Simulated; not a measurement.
# A two-dimensional sheet of ZrSeS: a line through an energy map

How does the energy of a two-dimensional sheet of ZrSeS (3 atoms in the cell) vary with lattice constant a of the sheet (both vectors scaled alike), at thickness: height of S3 above Se1, all heights scaled alike = 2.732 Å?

Computed with an electronic-structure code (DFT PBE+D3(BJ), scalar-relativistic, plane waves, PAW, unless a step's input says otherwise).

18 further runs of the same task are left out: 18 set aside as unsound or not needed.

### 1 The starting structure

Symmetry: P3m1, No. 156, trigonal system. The conventional cell has a = 3.405 Å, b = 3.405 Å, c = 32.106 Å, α = 90.00°, β = 90.00°, γ = 120.00°. Around Se (site symmetry 3m) lie 3 Zr at 2.46 Å. Zr (site symmetry 3m) is surrounded by 3 S at 2.33 Å and 3 Se at 2.46 Å. Around S (site symmetry 3m) lie 3 Zr at 2.33 Å.

Structure file:

```xyz
3
Lattice="3.4050 0.0000 0.0000 -1.7025 2.9488 0.0000 0.0000 0.0000 32.1059" Properties=species:S:1:pos:R:3 pbc="T T T"
Se    0.0000    1.9659   14.6856
Zr    1.7025    0.9829   16.1626
S     0.0000    0.0000   17.4176
```

This is the geometry of the first run shown, built on a cell relaxed beforehand with the same method.

### 2 Plan of the line

Atoms count from 1 in the order of the input.

The lattice constant and the thickness of a sheet are varied, nothing relaxed.

- lattice constant a of the sheet (both vectors scaled alike): 7 values from 3.405 to 3.997 Å
- thickness: height of S3 above Se1, all heights scaled alike: 7 values from 2.732 to 3.366 Å

Nothing else is relaxed. Points are written as (first, second).

### 3 The run at (3.405 Å, 2.732 Å)

Along c the cell is not periodic, so the sheet has no images above or below.

The input, input.yaml:

```yaml
crystal:
  lattice:
    - [3.405, 0.0, 0.0]
    - [-1.7025, 2.9488164999, 0.0]
    - [0.0, 0.0, 32.1059203478]
  atoms:
    - { symbol: Se, position: [0.3333333333, 0.6666666667, 0.4574122332] }
    - { symbol: Zr, position: [0.6666666667, 0.3333333333, 0.503415615] }
    - { symbol: S, position: [0.0, 0.0, 0.5425055733] }
  periodic: [true, true, false]
basis:
  ecutwfc: 420
kpoints:
  mp_grid: { grid: [12, 12, 1] }
hamiltonian:
  xc: pbe
  dispersion: d3bj
scf:
  occupations: { method: gaussian, width: 0.02 }
output:
  forces: true
  stress: true
  eigenvalues: true
```

Launch:

```console
$ dft run input.yaml --threads 1 --pin off --max-ram 3072MiB --backend cpu --events-out ev --progress --plain --runs-dir out
```

The log of the run, shortened:

```text
Warning: RAYON_NUM_THREADS=1 ignored (pool sized by the plan → 1); use --threads N
[...]
Pseudopotentials: kind: paw
Pseudopotential: Se, paw, valence charge 16, recommended cutoff 420 eV (normal), Se.paw
Pseudopotential: Zr, paw, valence charge 12, recommended cutoff 420 eV (normal), Zr.paw
Pseudopotential: S, paw, valence charge 6, recommended cutoff 420 eV (normal), S.paw
Functional definition: PBE
[...]
Crystal: 3 atoms, lattice volume = 322.367 Å³
Basis set: ecut = 420 eV, 6335 PW (Γ), exchange–correlation on 48×48×432 points (8 copies of the dense FFT grid, shifted against one another)
Bands: 21, of which v1, the nominal top of the filled ones, is band 17 counted from 1 (16 counted from 0)
Symmetry: 6 space group operations
Space group: P3m1 (ITA 156), of the structure as read, at distance tolerance 6.9e-5 Å
k-points: 19 of 144 (time reversal used)
[...]
SCF iter   1: F=—  HF=-10558.381747 eV  |F-HF|=—  |Δ(HF+E_count)|=         —  Δρ=1.83e-3  dr2=7.06e-2  ethr=1.77e-3  ⟨swp⟩=14.6  Hψ=3403  notcnv=0
[...]
SCF iter   8: F=-10558.373275 eV  HF=-10558.373275 eV  |F-HF|=4.31e-8  |Δ(HF+E_count)|=   5.60e-7  Δρ=1.79e-6  dr2=1.33e-8  ethr=2.94e-10  ⟨swp⟩=11.9  Hψ=2411  notcnv=0
[...]
SCF converged after 8 iterations
Free energy (F): -10558.373275 eV
[...]
E sigma→0 (E₀):  -10558.373275 eV
Fermi energy:    -4.995009 eV
[...]
--- Forces (eV/Å), atoms counted from 1 ---
  atom   1  Se     0.00000000     0.00000000    -4.74285960
  atom   2  Zr    -0.00000000    -0.00000000     0.22388916
  atom   3  S     -0.00000000    -0.00000000     4.51893754
[...]
--- 2D stress c σ (N/m, compression-positive) ---
       23.254470       0.000000       0.000000
        0.000000      23.254470       0.000000
        0.000000       0.000000       0.000000
  P = ½ c Tr σ = 23.2545 N/m
--- Band table (eV; the first three rows and the last of 19) ---
  k-point 0: bands = ["-53.8069", "-52.2626", "-52.2626", "-52.2454", "-52.2454", "-52.2365", "-32.2215", "-31.8361", "-31.8361", "-19.4898", "-17.6701", "-10.6670", "-9.2229", "-9.2229", "-7.0262", "-5.1658", "-5.1658", "-4.1871", "-4.1871", "-2.9718", "-0.4895"]
[...]
```

Wall time 14 s (1 thread of Arm Neoverse V1, shared host); peak memory 0.49 GiB.

This gives gap on the mesh 0.34 eV (a mesh can miss band crossings, so it may be none).

### 4 Point (3.503 Å, 2.732 Å)

Edit input.yaml of step 3 so:

```diff
@@ -2,4 +2,4 @@
   lattice:
-    - [3.405, 0.0, 0.0]
-    - [-1.7025, 2.9488164999, 0.0]
+    - [3.503, 0.0, 0.0]
+    - [-1.7515, 3.0336869894, 0.0]
     - [0.0, 0.0, 32.1059203478]
```

Launch:

```console
$ dft run input.yaml --threads 1 --pin off --max-ram 3072MiB --backend cpu --events-out ev --progress --plain --runs-dir out
```

The log of the run, shortened:

```text
[...]
SCF converged after 7 iterations
Free energy (F): -10559.082905 eV
[...]
E sigma→0 (E₀):  -10559.082905 eV
Fermi energy:    -5.119915 eV
[...]
--- Forces (eV/Å), atoms counted from 1 ---
  atom   1  Se    -0.00000000    -0.00000000    -3.68723592
  atom   2  Zr    -0.00000000     0.00000000     0.26022615
  atom   3  S      0.00000000     0.00000000     3.42701505
[...]
--- 2D stress c σ (N/m, compression-positive) ---
       15.821475       0.000000       0.000000
        0.000000      15.821475       0.000000
        0.000000       0.000000       0.000000
  P = ½ c Tr σ = 15.8215 N/m
--- Band table (eV; the first three rows and the last of 19) ---
  k-point 0: bands = ["-54.1475", "-52.2970", "-52.2970", "-52.2820", "-52.2820", "-52.2739", "-32.4465", "-32.1733", "-32.1733", "-19.3353", "-17.6578", "-10.4489", "-9.2611", "-9.2611", "-6.9699", "-5.4488", "-5.4488", "-4.3395", "-4.3395", "-3.0151", "-0.5068"]
[...]
```

Wall time 15 s (1 thread of Arm Neoverse V1, shared host); peak memory 0.5 GiB.

This gives gap on the mesh 0.66 eV (a mesh can miss band crossings, so it may be none).

### 5 Point (3.701 Å, 2.732 Å)

Edit input.yaml of step 4 so:

```diff
@@ -2,4 +2,4 @@
   lattice:
-    - [3.503, 0.0, 0.0]
-    - [-1.7515, 3.0336869894, 0.0]
+    - [3.701, 0.0, 0.0]
+    - [-1.8505, 3.2051600194, 0.0]
     - [0.0, 0.0, 32.1059203478]
@@ -23 +23,5 @@
   eigenvalues: true
+  write_density: true
+  write_potential: true
+  elf: true
+  volumetric_format: npy
```

Launch:

```console
$ dft run input.yaml --threads 1 --pin off --max-ram 3072MiB --backend cpu --events-out ev --progress --plain --runs-dir out
```

The log of the run:

```text
Warning: RAYON_NUM_THREADS=1 ignored (pool sized by the plan → 1); use --threads N
Engine: dft, aarch64-unknown-linux-gnu
[... 5 set-up lines as earlier in the session ...]
  parameter kappa = 0.804
  parameter beta = 0.06672455060314922
  exchange = pbe_x(kappa = kappa, mu = beta*pi^2/3)
  correlation = pbe_c(beta = beta)
Crystal: 3 atoms, lattice volume = 380.850 Å³
Basis set: ecut = 420 eV, 7463 PW (Γ), exchange–correlation on 50×50×432 points (8 copies of the dense FFT grid, shifted against one another)
Bands: 21, of which v1, the nominal top of the filled ones, is band 17 counted from 1 (16 counted from 0)
[... 1 set-up line as earlier in the session ...]
Space group: P3m1 (ITA 156), of the structure as read, at distance tolerance 7.2e-5 Å
k-points: 19 of 144 (time reversal used)
Non-local potential: Se, projectors of the file, l = 0: 2, l = 1: 2, l = 2: 3, l = 3: 1
Non-local potential: Zr, projectors of the file, l = 0: 3, l = 1: 2, l = 2: 2, l = 3: 2
Non-local potential: S, projectors of the file, l = 0: 2, l = 1: 2, l = 2: 2
PAW form: soft (Blöchl's): semilocal exchange-correlation on the pseudo side does not see the compensation charge
PAW one-centre angular grid: Se, 590 points (default); XC on 64 Gauss nodes
PAW one-centre angular grid: Zr, 590 points (default); XC on 64 Gauss nodes
PAW one-centre angular grid: S, 110 points (default); XC on 64 Gauss nodes
Initial density: superposition of atomic densities (neutral atoms: chi_scale 0, normalization atom), corrected by the library's trained network
Initial wavefunctions: pseudopotential atomic-orbital guess
Functional: x = pbe(κ = 0.804, μ = 0.2195149727645171), c = pbe(β = 0.06672455060314922)
SCF iter   1: F=—  HF=-10559.844921 eV  |F-HF|=—  |Δ(HF+E_count)|=         —  Δρ=9.74e-4  dr2=4.38e-3  ethr=1.77e-3  ⟨swp⟩=13.2  Hψ=3141  notcnv=0
preconditioner: auto → Resta (q_TF=auto, 1.824 Å⁻¹)  ε∞=1.9  [insulator: Δε(μ)=1.105 eV  Ē_g=7.937 eV  σ=0.020 eV  W_gap=1.00  n_scr=18 (ndim 8)  ℏωp=7.6 eV  f_vac=0.796  D(μ)=0.00/eV (n_scr^D=0)  ε∞_Penn≈1.9  vacuum switching on, ρ_ref=4.6e-3 e/Å³]
SCF iter   2: F=—  HF=-10559.843981 eV  |F-HF|=—  |Δ(HF+E_count)|=   9.40e-4  Δρ=4.69e-4  dr2=2.52e-3  ethr=1.29e-5  ⟨swp⟩=4.3  Hψ=1140  notcnv=0
SCF iter   3: F=—  HF=-10559.844051 eV  |F-HF|=—  |Δ(HF+E_count)|=   7.03e-5  Δρ=3.06e-4  dr2=1.30e-3  ethr=7.43e-6  ⟨swp⟩=3.1  Hψ=659  notcnv=0
SCF iter   4: F=—  HF=-10559.844150 eV  |F-HF|=—  |Δ(HF+E_count)|=   9.93e-5  Δρ=1.64e-4  dr2=1.27e-4  ethr=3.82e-6  ⟨swp⟩=2.7  Hψ=588  notcnv=0
SCF iter   5: F=—  HF=-10559.844257 eV  |F-HF|=—  |Δ(HF+E_count)|=   1.06e-4  Δρ=5.34e-5  dr2=1.32e-5  ethr=3.73e-7  ⟨swp⟩=3.3  Hψ=706  notcnv=0
SCF iter   6: F=—  HF=-10559.844369 eV  |F-HF|=—  |Δ(HF+E_count)|=   1.12e-4  Δρ=1.74e-5  dr2=1.33e-6  ethr=3.87e-8  ⟨swp⟩=3.5  Hψ=770  notcnv=0
SCF iter   7: F=-10559.844371 eV  HF=-10559.844370 eV  |F-HF|=9.30e-8  |Δ(HF+E_count)|=   1.89e-6  Δρ=2.68e-6  dr2=3.97e-8  ethr=2.94e-10  ⟨swp⟩=17.5  Hψ=4679  notcnv=0
SCF 1 converged in 7 iterations: F = -10559.844371 eV  dr2 = 3.97e-8
WARN: The input density's exchange-correlation potential varies sharply where the density is thin. Do not read a vacuum level from v_tot or v_xc, or from such a field of the output density. On a cell that repeats whose density bears no net charge and no dipole along the vacuum's axis use v_es (v_loc + v_h of the components); under efield.dipole_correction with no amplitude use v_es + v_field, which holds any external_charges[].barrier, or the levels of the report's work_function block, which leave it out; under a non-zero efield.amplitude the vacuum is tilted and has no level; on a cell that repeats and bears such a dipole with no correction it is tilted too, and efield.dipole_correction with no amplitude gives each side of its ramp a level where efield: is served; in a cell that repeats whose density bears a net charge (total_charge, or a fill off its count) it is curved and has none; of a slab under crystal.periodic whose density bears no net charge use v_es, which has a level on each side, short of where the two are joined; of another it falls or rises all the way out and has none; of a slab beside external_charges read slab_vacuum_level instead, which it has where they leave it neutral. The grid or the basis barely resolves most such structure, and the values can differ between equally converged runs; as a rule a tighter scf.convergence.dr2_threshold does not remove it. Where the density itself ripples (under the LDA too) a higher basis.ecutwfc lessens it. The files hold the spikes' plane waves up to the density's cutoff. Files: v_tot and the like, and their columns of v_z.tsv (output.write_potential); v_xc and the like, and their columns of v_comp_z.tsv (output.write_potential_components); where files of the output density stand in their place, no point of their own thin density is over the threshold below, and this is of outcome.potential() and, of a run that writes arrays (npy), the arrays of these names. Measured: with its Gaussian average of σ = 0.25 Å subtracted twice, the exchange-correlation potential is over 0.1 eV at 62 of the grid points where the equally averaged density (valence and model cores) is under 1e-3 e/Å³, and 0.151 eV at the most among them, at an averaged density of -9.2e-9 e/Å³ (the average of a rippling density can be negative). See output.write_potential in the manual, Limitations
SCF converged after 7 iterations
Free energy (F): -10559.844371 eV
Harris-Foulkes:  -10559.844370 eV  (|F-HF|=9.30e-8)
Internal energy: -10559.844371 eV  (E = F + TS)
E sigma→0 (E₀):  -10559.844371 eV
Fermi energy:    -5.333728 eV
--- Per-component energies (eV) ---
  E_band       = -1003.414687
  E_kinetic    = 565.341751
  E_local      = -62335.307879  (includes V_loc(G=0)·N_el)
  E_nonlocal   = -490.028619
  E_hartree    = 30750.802933
  E_xc         = -366.385929
  E_vxc        = -380.903829  (∫ρ·V_xc dr)
  E_paw        = -5464.356554  (= ΣΔE_a)
  E_vpaw       = 135.877273  (= ΣTr[D̂ρ^β])
  E_aug_tail   = -0.000560  (compensation charges beyond the density's cutoff)
  E_ewald      = 26780.892807
  E_disp       = -0.802320  (pairwise vdW)
  E_smearing   = -0.000000  (= −TS)
  E_closure    = -0.000000  (closes the sum)
  Σ components = -10559.844371   (vs F -10559.844371, Δ=0.00e0)
--- Forces (eV/Å), atoms counted from 1 ---
  atom   1  Se     0.00000000     0.00000000    -1.98195663
  atom   2  Zr     0.00000000    -0.00000000     0.29719827
  atom   3  S      0.00000000    -0.00000000     1.68474632
  max |Σ_I F_I| component: 1.20e-5 eV/Å
--- 2D stress c σ (N/m, compression-positive) ---
        4.817460       0.000000       0.000000
       -0.000000       4.817460       0.000000
        0.000000       0.000000       0.000000
  P = ½ c Tr σ = 4.8175 N/m
--- Band table (eV; the first three rows and the last of 19) ---
  k-point 0: bands = ["-54.7988", "-52.3653", "-52.3653", "-52.3529", "-52.3529", "-52.3454", "-32.9357", "-32.7852", "-32.7852", "-19.0140", "-17.5892", "-10.0248", "-9.2599", "-9.2599", "-6.8548", "-5.8961", "-5.8961", "-4.6019", "-4.6019", "-3.2475", "-0.8022"]
  k-point 1: bands = ["-54.7977", "-52.3653", "-52.3652", "-52.3529", "-52.3528", "-52.3454", "-32.9314", "-32.8047", "-32.7891", "-18.9356", "-17.6088", "-9.9398", "-9.3737", "-9.2085", "-6.7226", "-6.4136", "-6.1708", "-4.4627", "-4.2788", "-3.1309", "-0.9115"]
  k-point 2: bands = ["-54.7946", "-52.3651", "-52.3647", "-52.3529", "-52.3527", "-52.3453", "-32.9197", "-32.8573", "-32.8000", "-18.7179", "-17.6604", "-9.7363", "-9.5472", "-9.0756", "-7.4989", "-6.6122", "-6.3486", "-4.4481", "-3.7210", "-2.8976", "-1.4662"]
  k-point 18: bands = ["-54.7801", "-52.3647", "-52.3625", "-52.3531", "-52.3519", "-52.3448", "-32.9827", "-32.9728", "-32.8620", "-17.7776", "-17.6363", "-9.7186", "-9.5195", "-9.4542", "-7.9554", "-7.8096", "-7.6419", "-4.0247", "-3.0569", "-2.6527", "-0.8738"]
```

It took 21 s on 1 thread of Arm Neoverse V1, shared host; peak memory 0.53 GiB.

Read from this run: gap on the mesh 1.12 eV; ionisation potential 5.84 eV (top face), 5.95 eV (bottom face); electron affinity 4.72 eV (top face), 4.82 eV (bottom face).

Plane-averaged electrostatic potential energy of an electron across the slab, counted from the valence-band top:

(z (Å), V (eV)): (8.92, 5.95), (9.22, 5.95), (9.51, 5.95), (9.81, 5.95), (10.11, 5.95), (10.40, 5.95), (10.70, 5.95), (11.00, 5.95), (11.30, 5.95), (11.59, 5.95), (11.89, 5.94), (12.19, 5.93), (12.49, 5.89), (12.78, 5.81), (13.08, 5.60), (13.38, 5.09), (13.67, 3.79), (13.97, 0.78), (14.27, -1.35), (14.57, -2.43), (14.86, -3.51), (15.16, -5.02), (15.46, -6.97), (15.76, -10.06), (16.05, -12.94), (16.35, -12.67), (16.65, -10.06), (16.94, -8.21), (17.24, -6.77), (17.54, -5.11), (17.84, -2.59), (18.13, 1.52), (18.43, 4.18), (18.73, 5.19), (19.03, 5.59), (19.32, 5.74), (19.62, 5.80), (19.92, 5.83), (20.21, 5.84), (20.51, 5.84), (20.81, 5.84), (21.11, 5.84), (21.40, 5.84), (21.70, 5.84), (22.00, 5.84), (22.30, 5.84), (22.59, 5.84), (22.89, 5.84), (23.19, 5.84)

Density in a lattice plane of the grid's cell (edges 3.70 and 32.11 Å, at 0.000 of the third edge), which holds S.

Values in e/Å³, 12 rows by 6 columns:
```
0.00 0.00 0.00 0.00 0.00 0.00
0.00 0.00 0.00 0.00 0.00 0.00
0.00 0.00 0.00 0.00 0.00 0.00
0.00 0.00 0.00 0.00 0.00 0.00
0.16 0.09 0.03 0.01 0.03 0.09
0.22 0.19 0.23 0.40 0.23 0.19
0.01 0.01 0.03 0.05 0.03 0.01
0.00 0.00 0.00 0.00 0.00 0.00
0.00 0.00 0.00 0.00 0.00 0.00
0.00 0.00 0.00 0.00 0.00 0.00
0.00 0.00 0.00 0.00 0.00 0.00
0.00 0.00 0.00 0.00 0.00 0.00
```
Columns run along the first of these edges and rows up along the second, over one cell in 6 and 12 even steps from the bottom left corner. Atoms in the plane (fractional): S at (0.00, 0.54).

ELF in the same plane.

Values, 12 rows by 6 columns:
```
0.00 0.00 0.00 0.00 0.00 0.00
0.00 0.00 0.00 0.00 0.00 0.00
0.00 0.00 0.00 0.00 0.00 0.00
0.00 0.00 0.00 0.00 0.00 0.00
0.82 0.72 0.28 0.02 0.28 0.72
0.51 0.30 0.10 0.19 0.10 0.30
0.00 0.03 0.32 0.52 0.32 0.03
0.00 0.00 0.00 0.00 0.00 0.00
0.00 0.00 0.00 0.00 0.00 0.00
0.00 0.00 0.00 0.00 0.00 0.00
0.00 0.00 0.00 0.00 0.00 0.00
0.00 0.00 0.00 0.00 0.00 0.00
```
Columns run along the first of these edges and rows up along the second, over one cell in 6 and 12 even steps from the bottom left corner. Atoms in the plane (fractional): S at (0.00, 0.54).

Both are smooth fields of the valence electrons: close to the nuclei they are not physical.

Maxima of ELF outside the ion cores: 0.91 beside S, off the lines to its neighbours, 0.9 Å from S; 0.86 beside Se, off the lines to its neighbours, 0.9 Å from Se.

### 6 Point (3.799 Å, 2.732 Å)

Edit input.yaml of step 5 so:

```diff
@@ -2,4 +2,4 @@
   lattice:
-    - [3.701, 0.0, 0.0]
-    - [-1.8505, 3.2051600194, 0.0]
+    - [3.799, 0.0, 0.0]
+    - [-1.8995, 3.290030509, 0.0]
     - [0.0, 0.0, 32.1059203478]
@@ -23,5 +23 @@
   eigenvalues: true
-  write_density: true
-  write_potential: true
-  elf: true
-  volumetric_format: npy
```

Launch:

```console
$ dft run input.yaml --threads 1 --pin off --max-ram 3072MiB --backend cpu --events-out ev --progress --plain --runs-dir out
```

The log of the run, shortened:

```text
[...]
SCF converged after 7 iterations
Free energy (F): -10559.954985 eV
[...]
E sigma→0 (E₀):  -10559.954985 eV
Fermi energy:    -5.423627 eV
[...]
--- Forces (eV/Å), atoms counted from 1 ---
  atom   1  Se    -0.00000000     0.00000000    -1.31503216
  atom   2  Zr     0.00000000    -0.00000000     0.29780522
  atom   3  S      0.00000000    -0.00000000     1.01718079
[...]
--- 2D stress c σ (N/m, compression-positive) ---
        0.911988      -0.000000       0.000000
        0.000000       0.911988       0.000000
        0.000000       0.000000       0.000000
  P = ½ c Tr σ = 0.9120 N/m
--- Band table (eV; the first three rows and the last of 19) ---
  k-point 0: bands = ["-55.0961", "-52.3958", "-52.3958", "-52.3837", "-52.3837", "-52.3764", "-33.1795", "-33.0554", "-33.0554", "-18.8525", "-17.5394", "-9.8243", "-9.2270", "-9.2270", "-6.7991", "-6.0648", "-6.0648", "-4.7129", "-4.7129", "-3.4152", "-0.9573"]
[...]
```

Wall time 15 s (1 thread of Arm Neoverse V1, shared host); peak memory 0.54 GiB.

This gives gap on the mesh 1.28 eV; ionisation potential 6.02 eV (top face), 6.11 eV (bottom face); electron affinity 4.73 eV (top face), 4.83 eV (bottom face).

### 7 The run at (3.898 Å, 2.732 Å)

Edit input.yaml of step 6 so:

```diff
@@ -2,4 +2,4 @@
   lattice:
-    - [3.799, 0.0, 0.0]
-    - [-1.8995, 3.290030509, 0.0]
+    - [3.898, 0.0, 0.0]
+    - [-1.949, 3.3757670239, 0.0]
     - [0.0, 0.0, 32.1059203478]
```

Launch:

```console
$ dft run input.yaml --threads 1 --pin off --max-ram 3072MiB --backend cpu --events-out ev --progress --plain --runs-dir out
```

The log of the run, shortened:

```text
[...]
SCF converged after 8 iterations
Free energy (F): -10559.924988 eV
[...]
E sigma→0 (E₀):  -10559.924988 eV
Fermi energy:    -5.509779 eV
[...]
--- Forces (eV/Å), atoms counted from 1 ---
  atom   1  Se     0.00000000    -0.00000000    -0.74157715
  atom   2  Zr     0.00000000     0.00000000     0.28852317
  atom   3  S     -0.00000000     0.00000000     0.45301799
[...]
--- 2D stress c σ (N/m, compression-positive) ---
       -2.233560       0.000000       0.000000
        0.000000      -2.233560       0.000000
        0.000000       0.000000       0.000000
  P = ½ c Tr σ = -2.2336 N/m
--- Band table (eV; the first three rows and the last of 19) ---
  k-point 0: bands = ["-55.3771", "-52.4241", "-52.4241", "-52.4117", "-52.4117", "-52.4045", "-33.4198", "-33.3076", "-33.3076", "-18.6897", "-17.4819", "-9.6281", "-9.1759", "-9.1759", "-6.7441", "-6.2051", "-6.2051", "-4.8145", "-4.8145", "-3.6042", "-1.1111"]
[...]
```

It took 16 s on 1 thread of Arm Neoverse V1, shared host; peak memory 0.55 GiB.

Read from this run: gap on the mesh 1.39 eV; ionisation potential 6.16 eV (top face), 6.25 eV (bottom face); electron affinity 4.77 eV (top face), 4.86 eV (bottom face).

[end of part 1 of 2]
